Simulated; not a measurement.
# LiFeP: one candidate structure, part 4 of 4

Where does LiFeP go from the start given, structure listed in a database for this formula (Cmcm, No. 63)?

DFT PBEsol, scalar-relativistic, plane waves, PAW.

### Step 5. Full relaxation

Input file input.yaml:

```yaml
crystal:
  lattice:
    - [1.822755989, -5.771393061, 0.0]
    - [1.822755989, 5.771393061, 0.0]
    - [0.0, 0.0, 3.6931109007]
  atoms:
    - { symbol: Li, position: [0.0853972583, 0.9146027417, 0.75] }
    - { symbol: Li, position: [0.9146027417, 0.0853972583, 0.25] }
    - { symbol: Fe, position: [0.751027493, 0.248972507, 0.75] }
    - { symbol: Fe, position: [0.248972507, 0.751027493, 0.25] }
    - { symbol: P, position: [0.352768841, 0.647231159, 0.75] }
    - { symbol: P, position: [0.647231159, 0.352768841, 0.25] }
basis:
  ecutwfc: 420
kpoints:
  mp_grid: { grid: [12, 12, 10] }
hamiltonian:
  xc: pbesol
scf:
  occupations: { method: gaussian, width: 0.1 }
output:
  forces: true
  stress: true
  eigenvalues: true
relax:
  adjacent_minimum: "off"
  f_tol: 0.01
  max_steps: 80
  cell: { stress_tol: 0.05 }
```

Started as:

```bash
$ dft run input.yaml --threads 1 --pin off --max-ram 2560MiB --backend cpu --events-out ev --progress --plain --runs-dir out
```

What it wrote:

```text
Warning: RAYON_NUM_THREADS=1 ignored (pool sized by the plan → 1); use --threads N
Engine: dft, aarch64-unknown-linux-gnu
Pseudopotentials: kind: paw
Pseudopotential: Li, paw, valence charge 3, recommended cutoff 420 eV (normal), Li.paw
Pseudopotential: Fe, paw, valence charge 16, recommended cutoff 420 eV (normal), Fe.paw
Pseudopotential: P, paw, valence charge 5, recommended cutoff 420 eV (normal), P.paw
Functional definition: PBEsol
  exchange = pbesol_x
  correlation = pbesol_c
Crystal: 6 atoms, lattice volume = 77.702 Å³
Basis set: ecut = 420 eV, 1513 PW (Γ), exchange–correlation on 90×90×50 points (8 copies of the dense FFT grid, shifted against one another)
Bands: 30, of which v1, the nominal top of the filled ones, is band 24 counted from 1 (23 counted from 0)
Symmetry: 8 space group operations
Space group: Cmcm (ITA 63), of the structure as read, at distance tolerance 4.3e-5 Å
k-points: 258 of 1440
Non-local potential: Li, projectors of the file, l = 0: 3, l = 1: 2, l = 2: 1
Non-local potential: Fe, projectors of the file, l = 0: 3, l = 1: 2, l = 2: 3, l = 3: 1
Non-local potential: P, projectors of the file, l = 0: 2, l = 1: 2, l = 2: 2
PAW form: soft (Blöchl's): semilocal exchange-correlation on the pseudo side does not see the compensation charge
PAW frozen core: Fe, regenerated for the run's functional, and the local potential with it (the file was generated under x = pbe(κ = 0.804, μ = 0.2195149727645171), c = pbe(β = 0.06672455060314922))
PAW frozen core: P, regenerated for the run's functional, and the local potential with it (the file was generated under x = pbe(κ = 0.804, μ = 0.2195149727645171), c = pbe(β = 0.06672455060314922))
PAW one-centre angular grid: Li, 110 points (default); XC on 64 Gauss nodes
PAW one-centre angular grid: Fe, 590 points (default); XC on 64 Gauss nodes
PAW one-centre angular grid: P, 110 points (default); XC on 64 Gauss nodes
Initial density: superposition of atomic densities (neutral atoms: chi_scale 0, normalization atom), corrected by the library's trained network
Initial wavefunctions: pseudopotential atomic-orbital guess
Functional: x = pbesol(κ = 0.804, μ = 0.12345679012345678), c = pbesol(β = 0.046)
SCF iter   1: F=—  HF=-10787.577975 eV  |F-HF|=—  |Δ(HF+E_count)|=         —  Δρ=8.71e-3  dr2=3.41e-2  ethr=1.77e-3  ⟨swp⟩=6.3  Hψ=34328  notcnv=0
preconditioner: auto → Kerker (q_TF=auto, 2.518 Å⁻¹)  [metal: Δε(μ)=0.001 eV  Ē_g=6.356 eV  σ=0.100 eV  W_gap=0.01  n_scr=26 (ndim 8)  ℏωp=22.3 eV  f_vac=0.000  D(μ)=3.56/eV (n_scr^D=30)]
SCF iter   2: F=—  HF=-10787.572034 eV  |F-HF|=—  |Δ(HF+E_count)|=   5.94e-3  Δρ=2.68e-3  dr2=3.84e-3  ethr=7.11e-5  ⟨swp⟩=2.5  Hψ=13439  notcnv=0  defer=69
SCF iter   3: F=—  HF=-10787.571219 eV  |F-HF|=—  |Δ(HF+E_count)|=   8.15e-4  Δρ=7.82e-4  dr2=9.02e-4  ethr=7.99e-6  ⟨swp⟩=2.4  Hψ=12077  notcnv=0  defer=69
SCF iter   4: F=—  HF=-10787.571087 eV  |F-HF|=—  |Δ(HF+E_count)|=   1.32e-4  Δρ=3.09e-4  dr2=1.84e-4  ethr=1.88e-6  ⟨swp⟩=2.2  Hψ=10908  notcnv=0  defer=69
SCF iter   5: F=—  HF=-10787.571063 eV  |F-HF|=—  |Δ(HF+E_count)|=   2.34e-5  Δρ=1.15e-4  dr2=1.17e-5  ethr=3.83e-7  ⟨swp⟩=1.6  Hψ=8875  notcnv=0  defer=69
SCF iter   6: F=—  HF=-10787.571073 eV  |F-HF|=—  |Δ(HF+E_count)|=   9.28e-6  Δρ=7.57e-5  dr2=3.69e-6  ethr=2.45e-8  ⟨swp⟩=2.3  Hψ=10694  notcnv=0  defer=69
SCF iter   7: F=—  HF=-10787.571072 eV  |F-HF|=—  |Δ(HF+E_count)|=   5.24e-7  Δρ=2.56e-5  dr2=3.74e-7  ethr=7.68e-9  ⟨swp⟩=2.3  Hψ=10490  notcnv=0  defer=69
SCF iter   8: F=-10787.571072 eV  HF=-10787.571072 eV  |F-HF|=4.35e-8  |Δ(HF+E_count)|=   1.12e-7  Δρ=9.03e-6  dr2=8.16e-8  ethr=2.08e-10  ⟨swp⟩=9.2  Hψ=36415  notcnv=0
SCF 1 converged in 8 iterations: F = -10787.571072 eV  dr2 = 8.16e-8
relax step   1: F+E_penalty+E_count = -10787.57107187 eV  Δ(F+E_penalty+E_count) = +0.000e0 eV  max|allowed force component| = 4.223e-2 eV/Å  Δτ_max = 0.0000 Å  P = -0.050 GPa  Ω = 77.702 Å³  (8 SCF iters, dr2 threshold 1.00e-7 eV, accepted)
Crystal: 6 atoms, lattice volume = 77.519 Å³
Basis set: ecut = 420 eV, 1509 PW (Γ), exchange–correlation on 90×90×50 points (8 copies of the dense FFT grid, shifted against one another)
Initial density: handed on by an earlier stage of this run
Initial wavefunctions: those handed on with the density
iter 1 solved again at ethr=2.08e-6 eV; its pass at ethr=3.10e-3 eV (dr2=9.98e-4 eV) is discarded
SCF iter   1: F=—  HF=-10787.571732 eV  |F-HF|=—  |Δ(HF+E_count)|=         —  Δρ=9.42e-4  dr2=8.97e-4  ethr=2.08e-6  ⟨swp⟩=2.8  Hψ=36556  notcnv=0
preconditioner: auto → Kerker (q_TF=auto, 2.519 Å⁻¹)  [metal: Δε(μ)=0.001 eV  Ē_g=6.346 eV  σ=0.100 eV  W_gap=0.01  n_scr=26 (ndim 8)  ℏωp=22.3 eV  f_vac=0.000  D(μ)=3.51/eV (n_scr^D=30)]
SCF iter   2: F=—  HF=-10787.571674 eV  |F-HF|=—  |Δ(HF+E_count)|=   5.80e-5  Δρ=3.38e-4  dr2=1.81e-4  ethr=1.87e-6  ⟨swp⟩=1.0  Hψ=7740  notcnv=0
SCF iter   3: F=—  HF=-10787.571654 eV  |F-HF|=—  |Δ(HF+E_count)|=   1.92e-5  Δρ=9.80e-5  dr2=2.39e-5  ethr=3.76e-7  ⟨swp⟩=1.0  Hψ=7742  notcnv=0
SCF iter   4: F=—  HF=-10787.571652 eV  |F-HF|=—  |Δ(HF+E_count)|=   2.78e-6  Δρ=5.02e-5  dr2=2.54e-6  ethr=4.98e-8  ⟨swp⟩=1.8  Hψ=8222  notcnv=0
SCF iter   5: F=—  HF=-10787.571651 eV  |F-HF|=—  |Δ(HF+E_count)|=   6.17e-7  Δρ=1.68e-5  dr2=2.88e-7  ethr=5.29e-9  ⟨swp⟩=2.0  Hψ=10789  notcnv=0
SCF iter   6: F=-10787.571651 eV  HF=-10787.571651 eV  |F-HF|=1.66e-8  |Δ(HF+E_count)|=   1.38e-8  Δρ=6.08e-6  dr2=2.76e-8  ethr=3.86e-10  ⟨swp⟩=5.9  Hψ=30412  notcnv=0
SCF 2 converged in 6 iterations: F = -10787.571651 eV  dr2 = 2.76e-8
relax step   2: F+E_penalty+E_count = -10787.57165094 eV  Δ(F+E_penalty+E_count) = -5.791e-4 eV  max|allowed force component| = 2.996e-2 eV/Å  Δτ_max = 0.0042 Å  P = +0.041 GPa  Ω = 77.519 Å³  energy of the carried Pulay correction = +6.761e-5 eV  (6 SCF iters, dr2 threshold 1.85e-7 eV, accepted)
Crystal: 6 atoms, lattice volume = 77.475 Å³
Basis set: ecut = 420 eV, 1497 PW (Γ), exchange–correlation on 90×90×50 points (8 copies of the dense FFT grid, shifted against one another)
iter 1 solved again at ethr=1.99e-6 eV; its pass at ethr=3.10e-3 eV (dr2=9.55e-4 eV) is discarded
SCF iter   1: F=—  HF=-10787.572011 eV  |F-HF|=—  |Δ(HF+E_count)|=         —  Δρ=9.25e-4  dr2=9.15e-4  ethr=1.99e-6  ⟨swp⟩=2.3  Hψ=36370  notcnv=0
preconditioner: auto → Kerker (q_TF=auto, 2.519 Å⁻¹)  [metal: Δε(μ)=0.004 eV  Ē_g=6.344 eV  σ=0.100 eV  W_gap=0.02  n_scr=26 (ndim 8)  ℏωp=22.3 eV  f_vac=0.000  D(μ)=3.45/eV (n_scr^D=30)]
SCF iter   2: F=—  HF=-10787.571944 eV  |F-HF|=—  |Δ(HF+E_count)|=   6.67e-5  Δρ=3.44e-4  dr2=1.95e-4  ethr=1.91e-6  ⟨swp⟩=1.0  Hψ=7740  notcnv=0
SCF iter   3: F=—  HF=-10787.571918 eV  |F-HF|=—  |Δ(HF+E_count)|=   2.68e-5  Δρ=1.23e-4  dr2=2.77e-5  ethr=4.06e-7  ⟨swp⟩=1.0  Hψ=7741  notcnv=0
SCF iter   4: F=—  HF=-10787.571920 eV  |F-HF|=—  |Δ(HF+E_count)|=   2.51e-6  Δρ=5.11e-5  dr2=2.56e-6  ethr=5.78e-8  ⟨swp⟩=2.0  Hψ=8815  notcnv=0
SCF iter   5: F=—  HF=-10787.571919 eV  |F-HF|=—  |Δ(HF+E_count)|=   6.34e-7  Δρ=2.14e-5  dr2=2.47e-7  ethr=5.33e-9  ⟨swp⟩=2.0  Hψ=11153  notcnv=0
SCF iter   6: F=-10787.571919 eV  HF=-10787.571919 eV  |F-HF|=2.08e-8  |Δ(HF+E_count)|=   2.46e-8  Δρ=8.29e-6  dr2=4.60e-8  ethr=2.00e-10  ⟨swp⟩=6.0  Hψ=33759  notcnv=0
SCF 3 converged in 6 iterations: F = -10787.571919 eV  dr2 = 4.60e-8
relax step   3: F+E_penalty+E_count = -10787.57191935 eV  Δ(F+E_penalty+E_count) = -2.684e-4 eV  max|allowed force component| = 3.537e-3 eV/Å  Δτ_max = 0.0031 Å  P = +0.049 GPa  Ω = 77.475 Å³  energy of the carried Pulay correction = +8.383e-5 eV  (6 SCF iters, dr2 threshold 9.59e-8 eV, accepted)
[... 11 lines left out ...]
relax step   4: F+E_penalty+E_count = -10787.57188303 eV  Δ(F+E_penalty+E_count) = +3.632e-5 eV  max|allowed force component| = 1.540e-2 eV/Å  Δτ_max = 0.0021 Å  P = +0.102 GPa  Ω = 77.548 Å³  energy of the carried Pulay correction = +5.697e-5 eV  (6 SCF iters, dr2 threshold 1.54e-8 eV, rejected (line search))
[... 12 lines left out ...]
relax step   5: F+E_penalty+E_count = -10787.57191932 eV  Δ(F+E_penalty+E_count) = +2.352e-8 eV  max|allowed force component| = 1.877e-3 eV/Å  Δτ_max = 0.0007 Å  P = +0.003 GPa  Ω = 77.532 Å³  energy of the carried Pulay correction = +6.289e-5 eV  (8 SCF iters, accepted)
[... 12 lines left out ...]
relax step   6: F+E_penalty+E_count = -10787.57189690 eV  Δ(F+E_penalty+E_count) = +2.242e-5 eV  max|allowed force component| = 1.631e-3 eV/Å  Δτ_max = 0.0030 Å  P = +0.010 GPa  Ω = 77.653 Å³  energy of the carried Pulay correction = +1.796e-5 eV  (8 SCF iters, accepted)
Initial wavefunctions: pseudopotential atomic-orbital guess (no wavefunctions were taken with the density)
iter 1 solved again at ethr=1.77e-7 eV; its pass at ethr=3.10e-3 eV (dr2=8.50e-5 eV) is discarded
SCF iter   1: F=—  HF=-10787.571770 eV  |F-HF|=—  |Δ(HF+E_count)|=         —  Δρ=2.17e-4  dr2=8.17e-7  ethr=1.77e-7  ⟨swp⟩=3.2  Hψ=54285  notcnv=0
SCF iter   2: F=—  HF=-10787.571851 eV  |F-HF|=—  |Δ(HF+E_count)|=   8.07e-5  Δρ=1.10e-4  dr2=2.02e-7  ethr=1.70e-9  ⟨swp⟩=2.0  Hψ=10887  notcnv=0
SCF iter   3: F=—  HF=-10787.571875 eV  |F-HF|=—  |Δ(HF+E_count)|=   2.45e-5  Δρ=5.48e-6  dr2=6.47e-9  ethr=4.22e-10  ⟨swp⟩=2.0  Hψ=11824  notcnv=0
SCF iter   4: F=—  HF=-10787.571875 eV  |F-HF|=—  |Δ(HF+E_count)|=   3.17e-8  Δρ=8.55e-7  dr2=5.48e-10  ethr=1.35e-11  ⟨swp⟩=2.6  Hψ=12306  notcnv=0
SCF iter   5: F=—  HF=-10787.571875 eV  |F-HF|=—  |Δ(HF+E_count)|=  7.26e-10  Δρ=3.51e-7  dr2=2.46e-10  ethr=1.14e-12  ⟨swp⟩=2.1  Hψ=10633  notcnv=0
SCF iter   6: F=—  HF=-10787.571875 eV  |F-HF|=—  |Δ(HF+E_count)|=  2.18e-11  Δρ=2.65e-7  dr2=6.03e-11  ethr=1.00e-12  ⟨swp⟩=1.1  Hψ=7762  notcnv=0
SCF iter   7: F=-10787.571875 eV  HF=-10787.571875 eV  |F-HF|=9.09e-12  |Δ(HF+E_count)|=  7.28e-12  Δρ=1.19e-7  dr2=1.54e-11  ethr=1.00e-12  ⟨swp⟩=5.5  Hψ=27810  notcnv=0
SCF 7 converged in 7 iterations: F = -10787.571875 eV  dr2 = 1.54e-11
relax step   7: F+E_penalty+E_count = -10787.57187507 eV  Δ(F+E_penalty+E_count) = +2.183e-5 eV  max|allowed force component| = 1.633e-3 eV/Å  Δτ_max = 0.0000 Å  P = +0.010 GPa  Ω = 77.653 Å³  stress off target by 1.10e-2 GPa  SCF on the basis re-selected at this cell (its energy is not comparable with the rows above)  (7 SCF iters)
basis re-selected at this cell: Δ(F+E_penalty+E_count) = +2.183e-5 eV, ΔP = -0.000 GPa vs the last step (what re-selecting the basis moved, of the pressure what is left beyond the Pulay correction that the steps carried, after the strain that the cell walked since its last selection, with what the two solves' SCF thresholds leave and, on support functions, any second-order correction that the steps lacked; it is no measure of the basis error at this ecutwfc). This SCF's stress stands 1.10e-2 GPa from its target on what of the cell is left free (relax.cell.stress_tol is 5.00e-2 GPa) and its largest allowed force component is 1.63e-3 eV/Å (relax.f_tol is 1.00e-2 eV/Å): within both
SCF converged after 7 iterations
Free energy (F): -10787.571875 eV
Harris-Foulkes:  -10787.571875 eV  (|F-HF|=9.09e-12)
Internal energy: -10787.554613 eV  (E = F + TS)
E sigma→0 (E₀):  -10787.563244 eV
Entropy (-TS):   -0.017262 eV (-2.877 meV/atom)
Fermi energy:    10.142674 eV
--- Per-component energies (eV) ---
  E_band       = -778.132273
  E_kinetic    = 910.152889
  E_local      = -8304.103881  (includes V_loc(G=0)·N_el)
  E_nonlocal   = 432.238784
  E_hartree    = 3637.965922
  E_xc         = -385.205643
  E_vxc        = -462.039610  (∫ρ·V_xc dr)
  E_paw        = -3814.871562  (= ΣΔE_a)
  E_vpaw       = -630.314212  (= ΣTr[D̂ρ^β])
  E_aug_tail   = 0.001502  (compensation charges beyond the density's cutoff)
  E_ewald      = -3264.183219
  E_core_change = 0.450595  (= ΣΔE_core)
  E_smearing   = -0.017262  (= −TS)
  E_closure    = 0.000000  (closes the sum)
  Σ components = -10787.571875   (vs F -10787.571875, Δ=0.00e0)
--- Forces (eV/Å), atoms counted from 1 ---
  atom   1  Li     0.00000000     0.00163256     0.00000000
  atom   2  Li     0.00000000    -0.00163256     0.00000000
  atom   3  Fe     0.00000000    -0.00117408     0.00000000
  atom   4  Fe     0.00000000     0.00117408     0.00000000
  atom   5  P      0.00000000     0.00037308     0.00000000
  atom   6  P      0.00000000    -0.00037308     0.00000000
  max |Σ_I F_I| component: 5.42e-20 eV/Å
--- Stress (GPa, compression-positive) ---
        0.009059       0.000000       0.000000
        0.000000       0.008674       0.000000
        0.000000       0.000000       0.011010
  P = ⅓ Tr σ = 0.0096 GPa (0.096 kbar)
--- Band table (eV; the first three rows and the last of 258) ---
  k-point 0: bands = ["-76.1251", "-76.0856", "-42.5227", "-42.4995", "-42.3539", "-42.3242", "-42.2415", "-42.1991", "-35.5233", "-35.4985", "-2.4720", "-0.3762", "4.3985", "5.4165", "6.0625", "6.1547", "7.1860", "7.2036", "7.4110", "9.3129", "9.4391", "10.2066", "10.2539", "10.4329", "11.1929", "12.8546", "12.9448", "13.7214", "13.7400", "15.2240"]
  k-point 1: bands = ["-76.1241", "-76.0866", "-42.5186", "-42.4956", "-42.3580", "-42.3288", "-42.2404", "-42.2001", "-35.5226", "-35.4990", "-2.3916", "-0.3712", "4.4781", "5.4662", "6.0661", "6.0927", "6.9623", "7.2449", "7.3734", "9.2789", "9.4678", "10.0926", "10.1687", "10.2877", "11.3151", "12.8396", "12.9763", "13.0591", "13.8388", "15.3813"]
  k-point 2: bands = ["-76.1213", "-76.0894", "-42.5067", "-42.4842", "-42.3701", "-42.3423", "-42.2373", "-42.2030", "-35.5206", "-35.5005", "-2.1591", "-0.3745", "4.7029", "5.5591", "5.8372", "6.1801", "6.4412", "7.2653", "7.4208", "9.1673", "9.5434", "9.9136", "9.9239", "9.9545", "11.5910", "12.2075", "12.4257", "13.0545", "13.9866", "15.2526"]
  k-point 257: bands = ["-76.1054", "-76.1054", "-42.4385", "-42.4385", "-42.4158", "-42.4158", "-42.2200", "-42.2200", "-35.5100", "-35.5100", "-0.9275", "-0.9275", "4.4790", "4.4790", "6.6806", "6.6806", "6.6944", "6.6944", "8.5660", "8.5660", "8.8970", "8.8970", "9.1865", "9.1865", "12.5058", "12.5058", "12.5713", "12.5713", "13.8328", "13.8328"]
--- Relaxed structure (6 steps of the walk, 5 accepted, 1 SCFs on fresh bases) ---
  F+E_penalty+E_count = -10787.57187507 eV   max|allowed force component| = 1.633e-3 eV/Å   (the final SCF, on the basis selected at the relaxed cell)
  cell:  # Å, volume = 77.6533 Å³
    - [1.8158450385460945, -5.798510867073221, 0.0]
    - [1.8158450385460945, 5.798510867073221, 0.0]
    - [0.0, 0.0, 3.6875209925959136]
  atoms:
    - { symbol: Li, position: [0.08528747753207677, 0.9147125224679232, 0.75] }
    - { symbol: Li, position: [0.9147125224679232, 0.08528747753207677, 0.24999999999999997] }
    - { symbol: Fe, position: [0.7507359139077352, 0.24926408609226486, 0.75] }
    - { symbol: Fe, position: [0.24926408609226486, 0.7507359139077352, 0.24999999999999997] }
    - { symbol: P, position: [0.3531871005150193, 0.6468128994849807, 0.75] }
    - { symbol: P, position: [0.6468128994849807, 0.3531871005150193, 0.24999999999999997] }
```

It took 4.2 min on 1 thread of Arm Neoverse V1, shared host; peak memory 0.73 GiB.

The steps of the relaxation:

```csv
step,E - E(step 1) (eV/cell),largest force component (eV/Å),pressure (GPa),volume (Å³)
1,0.0000,0.0422,-0.05,77.70
2,-0.0006,0.0300,0.04,77.52
3,-0.0008,0.0035,0.05,77.48
4,-0.0008,0.0154,0.10,77.55
5,-0.0008,0.0019,0.00,77.53
6,-0.0008,0.0016,0.01,77.65
7,-0.0008,0.0016,0.01,77.65
```

Step 1 is the start. Step 7 repeats the geometry before it on a plane-wave basis chosen anew for that cell, so its energy need not be comparable with the rows above. Step 4 was tried and not accepted.

Lengths and angles in the start's conventional setting:

|  | before | after | change |
| --- | --- | --- | --- |
| a (Å) | 3.646 | 3.632 | -0.4 % |
| b (Å) | 11.543 | 11.597 | +0.5 % |
| c (Å) | 3.693 | 3.688 | -0.2 % |
| volume (Å³/atom) | 12.95 | 12.94 | -0.1 % |
| shortest distance (Å) | 2.168 | 2.170 | +0.1 % |
| space group (0.01 Å) | Cmcm | Cmcm | same |

Forces and stress were held to the start's 8 operations: a distortion of lower symmetry was not tested.

### Step 6. Results

The summary covers parts 1 to 4. Changes of volume or cell count from the first structure of part 1.

Formation energies count from the elements, computed with the same settings in runs not shown here.

```
                          quantity                                                                       value
               cell (conventional)  a = 3.632 Å, b = 11.597 Å, c = 3.688 Å, α = 90.00°, β = 90.00°, γ = 90.00°
                       space group                                                               Cmcm (No. 63)
                            volume                                                               12.94 Å³/atom
                   gap on the mesh                                                                none (metal)
formation energy from the elements                                                              -0.634 eV/atom
```

The space group stayed Cmcm, and from the first guess the volume went from 13.09 to 12.94 Å³/atom. With -0.63 eV/atom it lies under the elements, which doesn't yet make it stable against other compounds of them. A spin-polarised run here lost its starting moments, which speaks against magnetism, though one start doesn't rule it out.
